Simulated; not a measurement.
# Ni3Ge: one candidate structure

Aim: relax Ni3Ge from this start, structure listed in a database for this formula (Pm-3m, No. 221), and see where it ends.

Method: DFT PBE, scalar-relativistic, plane waves, PAW.

### Step 1. The structure to begin with

The structure is cubic, space group Pm-3m (No. 221). Conventional cell: a = 3.530 Å, b = 3.530 Å, c = 3.530 Å, α = 90.00°, β = 90.00°, γ = 90.00°. Ni (site symmetry 4/mmm) has 8 Ni at 2.50 Å and 4 Ge at 2.50 Å as nearest neighbours. Ge (site symmetry m-3m) is surrounded by 12 Ni at 2.50 Å.

Structure file:

```xyz
4
Lattice="3.5303 0.0000 0.0000 0.0000 3.5303 0.0000 0.0000 0.0000 3.5303" Properties=species:S:1:pos:R:3 pbc="T T T"
Ni    1.7652    0.0000    1.7652
Ni    0.0000    1.7652    1.7652
Ni    1.7652    1.7652    0.0000
Ge    0.0000    0.0000    0.0000
```

### Step 2. Quick check of gap, pressure and forces

Contents of input.yaml:

```yaml
crystal:
  lattice:
    - [3.5303341067, 0.0, 0.0]
    - [0.0, 3.5303341067, 0.0]
    - [0.0, 0.0, 3.5303341067]
  atoms:
    - { symbol: Ni, position: [0.5, 0.0, 0.5], spin: 2.0 }
    - { symbol: Ni, position: [0.0, 0.5, 0.5], spin: 2.0 }
    - { symbol: Ni, position: [0.5, 0.5, 0.0], spin: 2.0 }
    - { symbol: Ge, position: [0.0, 0.0, 0.0] }
basis:
  ecutwfc: 420
kpoints:
  mp_grid: { grid: [6, 6, 6] }
hamiltonian:
  xc: pbe
scf:
  occupations: { method: gaussian, width: 0.1 }
  lower_state_search: "off"
output:
  forces: true
  stress: true
  eigenvalues: true
  populations: true
magnetization:
  spin_polarized: true
```

Command:

```console
$ dft run input.yaml --threads 1 --pin off --max-ram 2560MiB --backend cpu --events-out ev --progress --plain --runs-dir out
```

Standard output (excerpt; [...] marks lines left out):

```text
[...]
SCF converged after 16 iterations
Magnetization: 0.0000 μB (34.0000 up, 34.0000 down)
Absolute magnetization: 0.0000 μB (∫|ρ↑−ρ↓|, with the PAW one-centre terms)
Spin contamination: 0.0000 ħ² per cell (⟨S²⟩ above its minimum at these occupations)
Per-site moments (μB) at R_I (Å): [(4.697491613610795e-8, 1.0297333145144605), (4.697491536811889e-8, 1.0297333145144605), (4.697491614694901e-8, 1.0297333145144605), (-5.290791737420454e-9, 1.0297333145144605)]
Free energy (F): -21815.242569 eV
[...]
E sigma→0 (E₀):  -21815.238220 eV
Entropy (-TS):   -0.008698 eV (-2.175 meV/atom)
Fermi energy:    18.752732 eV
[...]
--- Forces (eV/Å), atoms counted from 1 ---
  atom   1  Ni     0.00000000    -0.00000000     0.00000000
  atom   2  Ni     0.00000000    -0.00000000     0.00000000
  atom   3  Ni    -0.00000000     0.00000000     0.00000000
  atom   4  Ge    -0.00000000     0.00000000     0.00000000
[...]
--- Stress (GPa, compression-positive) ---
        8.486469       0.000000       0.000000
        0.000000       8.486469       0.000000
        0.000000       0.000000       8.486469
  P = ⅓ Tr σ = 8.4865 GPa (84.865 kbar)
--- Band table (eV; the first three rows and the last of 40) ---
[...]
--- Löwdin populations: 4 sites ---
  site symbol       q [e]    m [muB]
     0     Ni     17.6273     0.0000
     1     Ni     17.6273     0.0000
     2     Ni     17.6273     0.0000
     3     Ge     14.5083     0.0000
  spilling = 0.008968 (of n_electrons = 68.000000)
```

It took 16 s on 1 thread of an x86-64 CPU, shared host; peak memory 0.38 GiB.

By site:

```tsv
atom	Löwdin electrons
Ni1	17.63
Ni2	17.63
Ni3	17.63
Ge4	14.51
```

The Löwdin counts miss 0.61 of the 68 electrons, which the atomic orbitals do not span, so they are no charges.

Read-out: pressure 8.5 GPa, largest force 0.00 eV/Å, gap on this mesh none (metal). With stress or forces this large, a rough relaxation on a coarse mesh goes ahead of the careful one.

### Step 3. A loose first relaxation

Contents of input.yaml:

```yaml
crystal:
  lattice:
    - [3.5303341067, 0.0, 0.0]
    - [0.0, 3.5303341067, 0.0]
    - [0.0, 0.0, 3.5303341067]
  atoms:
    - { symbol: Ni, position: [0.5, 0.0, 0.5] }
    - { symbol: Ni, position: [0.0, 0.5, 0.5] }
    - { symbol: Ni, position: [0.5, 0.5, 0.0] }
    - { symbol: Ge, position: [0.0, 0.0, 0.0] }
basis:
  ecutwfc: 420
kpoints:
  mp_grid: { grid: [6, 6, 6] }
hamiltonian:
  xc: pbe
scf:
  occupations: { method: gaussian, width: 0.1 }
  lower_state_search: "off"
output:
  forces: true
  stress: true
  eigenvalues: true
relax:
  adjacent_minimum: "off"
  f_tol: 0.04
  max_steps: 70
  cell: { stress_tol: 0.4 }
```

Command:

```console
$ dft run input.yaml --threads 1 --pin off --max-ram 2560MiB --backend cpu --events-out ev --progress --plain --runs-dir out
```

Standard output:

```text
Warning: RAYON_NUM_THREADS=1 ignored (pool sized by the plan → 1); use --threads N
Engine: dft, x86_64-unknown-linux-gnu
Pseudopotentials: kind: paw
Pseudopotential: Ni, paw, valence charge 18, recommended cutoff 420 eV (normal), Ni.paw
Pseudopotential: Ge, paw, valence charge 14, recommended cutoff 420 eV (normal), Ge.paw
Functional definition: PBE
  parameter kappa = 0.804
  parameter beta = 0.06672455060314922
  exchange = pbe_x(kappa = kappa, mu = beta*pi^2/3)
  correlation = pbe_c(beta = beta)
Crystal: 4 atoms, lattice volume = 43.999 Å³
Basis set: ecut = 420 eV, 847 PW (Γ), exchange–correlation on 48×48×48 points (8 copies of the dense FFT grid, shifted against one another)
Bands: 41, of which v1, the nominal top of the filled ones, is band 34 counted from 1 (33 counted from 0)
Symmetry: 48 space group operations
Space group: Pm-3m (ITA 221), of the structure as read, at distance tolerance 3.5e-5 Å
k-points: 20 of 216
Non-local potential: Ni, projectors of the file, l = 0: 3, l = 1: 2, l = 2: 3, l = 3: 1
Non-local potential: Ge, projectors of the file, l = 0: 2, l = 1: 2, l = 2: 3, l = 3: 1
PAW form: soft (Blöchl's): semilocal exchange-correlation on the pseudo side does not see the compensation charge
PAW one-centre angular grid: Ni, 590 points (default); XC on 64 Gauss nodes
PAW one-centre angular grid: Ge, 590 points (default); XC on 64 Gauss nodes
Initial density: superposition of atomic densities (neutral atoms: chi_scale 0, normalization atom), corrected by the library's trained network
Initial wavefunctions: pseudopotential atomic-orbital guess
Functional: x = pbe(κ = 0.804, μ = 0.2195149727645171), c = pbe(β = 0.06672455060314922)
SCF iter   1: F=—  HF=-21815.243985 eV  |F-HF|=—  |Δ(HF+E_count)|=         —  Δρ=4.47e-3  dr2=8.19e-3  ethr=1.77e-3  ⟨swp⟩=5.5  Hψ=2654  notcnv=0  defer=9
preconditioner: auto → Kerker (q_TF=auto, 2.934 Å⁻¹)  [metal: Δε(μ)=0.043 eV  Ē_g=13.254 eV  σ=0.100 eV  W_gap=0.24  n_scr=18 (ndim 8)  ℏωp=37.1 eV  f_vac=0.000  D(μ)=1.76/eV (n_scr^D=18)]
SCF iter   2: F=—  HF=-21815.243294 eV  |F-HF|=—  |Δ(HF+E_count)|=   6.91e-4  Δρ=2.14e-3  dr2=2.77e-3  ethr=1.20e-5  ⟨swp⟩=2.1  Hψ=1580  notcnv=0  defer=9
SCF iter   3: F=—  HF=-21815.242794 eV  |F-HF|=—  |Δ(HF+E_count)|=   5.00e-4  Δρ=1.19e-3  dr2=8.00e-4  ethr=4.07e-6  ⟨swp⟩=2.1  Hψ=897  notcnv=0  defer=9
SCF iter   4: F=—  HF=-21815.242621 eV  |F-HF|=—  |Δ(HF+E_count)|=   1.73e-4  Δρ=2.53e-4  dr2=3.91e-5  ethr=1.18e-6  ⟨swp⟩=2.0  Hψ=1003  notcnv=0  defer=9
SCF iter   5: F=—  HF=-21815.242570 eV  |F-HF|=—  |Δ(HF+E_count)|=   5.11e-5  Δρ=9.33e-5  dr2=2.49e-6  ethr=5.74e-8  ⟨swp⟩=2.0  Hψ=1193  notcnv=0  defer=9
SCF iter   6: F=—  HF=-21815.242570 eV  |F-HF|=—  |Δ(HF+E_count)|=   7.11e-8  Δρ=2.94e-5  dr2=2.14e-7  ethr=3.66e-9  ⟨swp⟩=2.0  Hψ=1267  notcnv=0  defer=9
SCF iter   7: F=-21815.242569 eV  HF=-21815.242569 eV  |F-HF|=3.61e-8  |Δ(HF+E_count)|=   1.95e-7  Δρ=1.18e-5  dr2=6.07e-8  ethr=1.47e-10  ⟨swp⟩=8.2  Hψ=3599  notcnv=0
SCF 1 converged in 7 iterations: F = -21815.242569 eV  dr2 = 6.07e-8
relax step   1: F+E_penalty+E_count = -21815.24256935 eV  Δ(F+E_penalty+E_count) = +0.000e0 eV  max|allowed force component| = 2.632e-28 eV/Å  Δτ_max = 0.0000 Å  P = +8.487 GPa  Ω = 43.999 Å³  (7 SCF iters, dr2 threshold 1.00e-7 eV, accepted)
Crystal: 4 atoms, lattice volume = 44.994 Å³
Basis set: ecut = 420 eV, 895 PW (Γ), exchange–correlation on 48×48×48 points (8 copies of the dense FFT grid, shifted against one another)
Initial density: handed on by an earlier stage of this run
Initial wavefunctions: those handed on with the density
iter 1 solved again at ethr=1.81e-6 eV; its pass at ethr=3.10e-3 eV (dr2=1.23e-3 eV) is discarded
SCF iter   1: F=—  HF=-21815.279870 eV  |F-HF|=—  |Δ(HF+E_count)|=         —  Δρ=1.97e-3  dr2=1.33e-3  ethr=1.81e-6  ⟨swp⟩=2.0  Hψ=3847  notcnv=0
preconditioner: auto → Kerker (q_TF=auto, 2.923 Å⁻¹)  [metal: Δε(μ)=0.051 eV  Ē_g=13.104 eV  σ=0.100 eV  W_gap=0.28  n_scr=18 (ndim 8)  ℏωp=36.7 eV  f_vac=0.000  D(μ)=1.78/eV (n_scr^D=18)]
SCF iter   2: F=—  HF=-21815.279597 eV  |F-HF|=—  |Δ(HF+E_count)|=   2.72e-4  Δρ=8.63e-4  dr2=4.43e-4  ethr=1.81e-6  ⟨swp⟩=1.1  Hψ=823  notcnv=0
SCF iter   3: F=—  HF=-21815.279456 eV  |F-HF|=—  |Δ(HF+E_count)|=   1.41e-4  Δρ=3.07e-4  dr2=8.71e-5  ethr=6.52e-7  ⟨swp⟩=1.9  Hψ=882  notcnv=0
SCF iter   4: F=—  HF=-21815.279350 eV  |F-HF|=—  |Δ(HF+E_count)|=   1.06e-4  Δρ=2.03e-4  dr2=1.90e-5  ethr=1.28e-7  ⟨swp⟩=2.1  Hψ=1169  notcnv=0
SCF iter   5: F=—  HF=-21815.279346 eV  |F-HF|=—  |Δ(HF+E_count)|=   4.34e-6  Δρ=2.43e-5  dr2=3.10e-7  ethr=2.80e-8  ⟨swp⟩=2.0  Hψ=1059  notcnv=0
SCF iter   6: F=-21815.279346 eV  HF=-21815.279346 eV  |F-HF|=5.73e-8  |Δ(HF+E_count)|=   1.27e-7  Δρ=2.07e-5  dr2=1.06e-7  ethr=4.56e-10  ⟨swp⟩=5.0  Hψ=3361  notcnv=0
SCF 2 converged in 6 iterations: F = -21815.279346 eV  dr2 = 1.06e-7
relax step   2: F+E_penalty+E_count = -21815.27934562 eV  Δ(F+E_penalty+E_count) = -3.678e-2 eV  max|allowed force component| = 2.353e-29 eV/Å  Δτ_max = 0.0000 Å  P = +3.603 GPa  Ω = 44.994 Å³  energy of the carried Pulay correction = -4.372e-4 eV  (6 SCF iters, dr2 threshold 4.00e-7 eV, accepted)
Crystal: 4 atoms, lattice volume = 45.758 Å³
iter 1 solved again at ethr=1.08e-6 eV; its pass at ethr=3.10e-3 eV (dr2=7.34e-4 eV) is discarded
SCF iter   1: F=—  HF=-21815.288432 eV  |F-HF|=—  |Δ(HF+E_count)|=         —  Δρ=1.50e-3  dr2=7.73e-4  ethr=1.08e-6  ⟨swp⟩=2.1  Hψ=3705  notcnv=0
preconditioner: auto → Kerker (q_TF=auto, 2.915 Å⁻¹)  [metal: Δε(μ)=0.048 eV  Ē_g=12.980 eV  σ=0.100 eV  W_gap=0.27  n_scr=18 (ndim 8)  ℏωp=36.4 eV  f_vac=0.000  D(μ)=1.81/eV (n_scr^D=18)]
SCF iter   2: F=—  HF=-21815.288280 eV  |F-HF|=—  |Δ(HF+E_count)|=   1.52e-4  Δρ=6.50e-4  dr2=2.60e-4  ethr=1.08e-6  ⟨swp⟩=1.1  Hψ=823  notcnv=0
SCF iter   3: F=—  HF=-21815.288086 eV  |F-HF|=—  |Δ(HF+E_count)|=   1.94e-4  Δρ=2.31e-4  dr2=5.02e-5  ethr=3.82e-7  ⟨swp⟩=1.9  Hψ=885  notcnv=0
SCF iter   4: F=—  HF=-21815.288071 eV  |F-HF|=—  |Δ(HF+E_count)|=   1.47e-5  Δρ=1.56e-4  dr2=1.18e-5  ethr=7.38e-8  ⟨swp⟩=2.0  Hψ=1146  notcnv=0
SCF iter   5: F=—  HF=-21815.288068 eV  |F-HF|=—  |Δ(HF+E_count)|=   2.64e-6  Δρ=1.68e-5  dr2=1.63e-7  ethr=1.73e-8  ⟨swp⟩=2.0  Hψ=1044  notcnv=0
SCF iter   6: F=-21815.288068 eV  HF=-21815.288068 eV  |F-HF|=4.78e-8  |Δ(HF+E_count)|=   1.87e-8  Δρ=1.54e-5  dr2=6.25e-8  ethr=2.39e-10  ⟨swp⟩=5.0  Hψ=3333  notcnv=0
SCF 3 converged in 6 iterations: F = -21815.288068 eV  dr2 = 6.25e-8
relax step   3: F+E_penalty+E_count = -21815.28806809 eV  Δ(F+E_penalty+E_count) = -8.722e-3 eV  max|allowed force component| = 1.446e-29 eV/Å  Δτ_max = 0.0000 Å  P = +0.252 GPa  Ω = 45.758 Å³  energy of the carried Pulay correction = -7.661e-4 eV  (6 SCF iters, dr2 threshold 4.00e-7 eV, accepted)
Initial wavefunctions: pseudopotential atomic-orbital guess (no wavefunctions were taken with the density)
iter 1 solved again at ethr=4.31e-8 eV; its pass at ethr=3.10e-3 eV (dr2=2.93e-5 eV) is discarded
SCF iter   1: F=—  HF=-21815.287747 eV  |F-HF|=—  |Δ(HF+E_count)|=         —  Δρ=1.06e-3  dr2=1.09e-5  ethr=4.31e-8  ⟨swp⟩=3.1  Hψ=5042  notcnv=0
preconditioner: auto → Kerker (q_TF=auto, 2.915 Å⁻¹)  [metal: Δε(μ)=0.047 eV  Ē_g=12.971 eV  σ=0.100 eV  W_gap=0.26  n_scr=18 (ndim 8)  ℏωp=36.4 eV  f_vac=0.000  D(μ)=1.82/eV (n_scr^D=18)]
SCF iter   2: F=—  HF=-21815.288462 eV  |F-HF|=—  |Δ(HF+E_count)|=   7.16e-4  Δρ=5.40e-4  dr2=3.20e-6  ethr=1.61e-8  ⟨swp⟩=1.0  Hψ=820  notcnv=0
SCF iter   3: F=—  HF=-21815.288749 eV  |F-HF|=—  |Δ(HF+E_count)|=   2.87e-4  Δρ=2.90e-5  dr2=2.44e-8  ethr=4.71e-9  ⟨swp⟩=1.0  Hψ=820  notcnv=0
SCF iter   4: F=—  HF=-21815.288749 eV  |F-HF|=—  |Δ(HF+E_count)|=   6.35e-7  Δρ=3.64e-6  dr2=2.99e-9  ethr=3.59e-11  ⟨swp⟩=2.0  Hψ=1425  notcnv=0
iter 5 did not close the SCF: its close was put off for the readings that it lacked (scf_convergence_deferred on its scf_iter line)
SCF iter   5: F=-21815.288749 eV  HF=-21815.288749 eV  |F-HF|=1.18e-9  |Δ(HF+E_count)|=   1.41e-9  Δρ=1.96e-6  dr2=7.70e-10  ethr=4.40e-12  ⟨swp⟩=2.0  Hψ=1368  notcnv=0
SCF iter   6: F=-21815.288749 eV  HF=-21815.288749 eV  |F-HF|=2.11e-10  |Δ(HF+E_count)|=   1.34e-9  Δρ=7.84e-7  dr2=2.23e-10  ethr=1.13e-12  ⟨swp⟩=2.4  Hψ=2812  notcnv=0
SCF 4 converged in 6 iterations: F = -21815.288749 eV  dr2 = 2.23e-10
relax step   4: F+E_penalty+E_count = -21815.28874945 eV  Δ(F+E_penalty+E_count) = -6.814e-4 eV  max|allowed force component| = 1.230e-29 eV/Å  Δτ_max = 0.0000 Å  P = +0.232 GPa  Ω = 45.758 Å³  stress off target by 2.32e-1 GPa  SCF on the basis re-selected at this cell (its energy is not comparable with the rows above)  (6 SCF iters)
basis re-selected at this cell: Δ(F+E_penalty+E_count) = -6.814e-4 eV, ΔP = -0.020 GPa vs the last step (what re-selecting the basis moved, of the pressure what is left beyond the Pulay correction that the steps carried, after the strain that the cell walked since its last selection, with what the two solves' SCF thresholds leave and, on support functions, any second-order correction that the steps lacked; it is no measure of the basis error at this ecutwfc). This SCF's stress stands 2.32e-1 GPa from its target on what of the cell is left free (relax.cell.stress_tol is 4.00e-1 GPa) and its largest allowed force component is 1.23e-29 eV/Å (relax.f_tol is 4.00e-2 eV/Å): within both
SCF converged after 6 iterations
Free energy (F): -21815.288749 eV
Harris-Foulkes:  -21815.288749 eV  (|F-HF|=2.11e-10)
Internal energy: -21815.279671 eV  (E = F + TS)
E sigma→0 (E₀):  -21815.284210 eV
Entropy (-TS):   -0.009078 eV (-2.270 meV/atom)
Fermi energy:    17.861807 eV
--- Per-component energies (eV) ---
  E_band       = -885.673867
  E_kinetic    = 965.053432
  E_local      = -12398.059179  (includes V_loc(G=0)·N_el)
  E_nonlocal   = 2333.825199
  E_hartree    = 5256.632346
  E_xc         = -331.484602
  E_vxc        = -394.889096  (∫ρ·V_xc dr)
  E_paw        = -6917.932921  (= ΣΔE_a)
  E_vpaw       = -1904.871984  (= ΣTr[D̂ρ^β])
  E_aug_tail   = 0.001671  (compensation charges beyond the density's cutoff)
  E_ewald      = -10723.315617
  E_smearing   = -0.009078  (= −TS)
  E_closure    = -0.000000  (closes the sum)
  Σ components = -21815.288749   (vs F -21815.288749, Δ=0.00e0)
--- Forces (eV/Å), atoms counted from 1 ---
  atom   1  Ni    -0.00000000    -0.00000000     0.00000000
  atom   2  Ni     0.00000000     0.00000000    -0.00000000
  atom   3  Ni    -0.00000000    -0.00000000     0.00000000
  atom   4  Ge     0.00000000    -0.00000000     0.00000000
  max |Σ_I F_I| component: 9.20e-30 eV/Å
--- Stress (GPa, compression-positive) ---
        0.232093       0.000000      -0.000000
        0.000000       0.232093      -0.000000
       -0.000000      -0.000000       0.232093
  P = ⅓ Tr σ = 0.2321 GPa (2.321 kbar)
--- Band table (eV; the first three rows and the last of 20) ---
  k-point 0: bands = ["-85.1871", "-85.1597", "-85.1597", "-45.6549", "-45.6549", "-45.6549", "-45.6117", "-45.6117", "-45.6117", "-45.4675", "-45.4675", "-45.4675", "-6.8217", "-6.8217", "-6.8091", "-6.8091", "-6.8091", "5.5786", "13.1758", "14.2253", "14.2253", "14.6317", "14.6317", "14.6317", "16.4706", "16.4706", "16.4706", "16.9080", "16.9080", "16.9080", "17.2814", "17.2814", "17.5727", "17.8795", "17.8795", "17.8795", "21.4536", "24.4760", "24.4760", "28.0796", "28.0796"]
  k-point 1: bands = ["-85.1855", "-85.1613", "-85.1597", "-45.6511", "-45.6511", "-45.6499", "-45.6131", "-45.6131", "-45.6121", "-45.4733", "-45.4700", "-45.4700", "-6.8207", "-6.8160", "-6.8093", "-6.8093", "-6.8089", "5.8791", "13.0308", "13.7801", "14.4289", "14.5696", "14.5696", "14.7038", "15.9702", "15.9702", "16.2452", "16.3880", "17.1252", "17.1252", "17.2157", "17.2770", "17.4515", "17.8798", "18.5024", "18.5024", "22.0840", "24.4771", "25.5779", "27.2439", "27.2439"]
  k-point 2: bands = ["-85.1813", "-85.1655", "-85.1597", "-45.6418", "-45.6418", "-45.6386", "-45.6171", "-45.6171", "-45.6127", "-45.4861", "-45.4753", "-45.4753", "-6.8188", "-6.8095", "-6.8095", "-6.8084", "-6.8046", "6.6948", "11.3966", "13.9666", "14.3829", "14.3829", "14.8746", "14.9371", "15.7874", "15.7874", "15.9953", "16.1961", "16.8379", "16.8379", "16.8873", "17.0490", "17.3290", "17.8804", "20.0459", "20.0459", "22.2571", "24.4827", "25.0303", "25.0303", "25.6001"]
  k-point 19: bands = ["-85.1687", "-85.1687", "-85.1687", "-45.6764", "-45.6764", "-45.6764", "-45.5994", "-45.5681", "-45.5681", "-45.5681", "-45.4395", "-45.4395", "-6.8204", "-6.8204", "-6.8204", "-6.7880", "-6.7880", "9.0256", "13.9225", "13.9225", "13.9225", "14.1454", "14.1454", "14.1454", "15.7886", "15.7886", "15.7886", "16.5713", "16.5713", "16.5713", "16.7456", "16.7456", "17.3570", "17.6578", "17.6578", "17.6578", "18.4192", "21.8578", "21.8578", "21.8578", "34.6427"]
--- Relaxed structure (3 steps of the walk, 3 accepted, 1 SCFs on fresh bases) ---
  F+E_penalty+E_count = -21815.28874945 eV   max|allowed force component| = 1.230e-29 eV/Å   (the final SCF, on the basis selected at the relaxed cell)
  cell:  # Å, volume = 45.7578 Å³
    - [3.576747503338919, -1.915899059260219e-34, -1.9259299443872356e-34]
    - [-1.915899059260219e-34, 3.576747503338919, 0.0]
    - [-1.9259299443872356e-34, -1.2839532962581572e-34, 3.576747503338919]
  atoms:
    - { symbol: Ni, position: [0.5, 2.727687927232507e-35, 0.5] }
    - { symbol: Ni, position: [-2.4321884017805033e-34, 0.5, 0.5] }
    - { symbol: Ni, position: [0.5, 0.5, -2.2730732726782544e-36] }
    - { symbol: Ge, position: [2.3867269363290397e-34, 4.1346961965104224e-48, -2.273073272694788e-36] }
```

Wall time 19 s (1 thread of an x86-64 CPU, shared host); peak memory 0.37 GiB.

The steps of the relaxation:

| step | energy from step 1 (eV/cell) | largest force component (eV/Å) | pressure (GPa) | volume (Å³) |
| --- | --- | --- | --- | --- |
| 1 | 0.0000 | 0.0000 | 8.49 | 44.00 |
| 2 | -0.0368 | 0.0000 | 3.60 | 44.99 |
| 3 | -0.0455 | 0.0000 | 0.25 | 45.76 |
| 4 | -0.0462 | 0.0000 | 0.23 | 45.76 |

Step 1 is the start. Step 4 repeats the geometry before it on a plane-wave basis chosen anew for that cell, so its energy need not be comparable with the rows above.

|  | before | after | change |
| --- | --- | --- | --- |
| a (Å) | 3.530 | 3.577 | +1.3 % |
| b (Å) | 3.530 | 3.577 | +1.3 % |
| c (Å) | 3.530 | 3.577 | +1.3 % |
| volume (Å³/atom) | 11.00 | 11.44 | +4.0 % |
| shortest distance (Å) | 2.496 | 2.529 | +1.3 % |
| space group (0.01 Å) | Pm-3m | Pm-3m | same |

The run keeps the 48 symmetry operations of the start, so it could not have lowered the symmetry.

(Continued in part 2 of 2.)
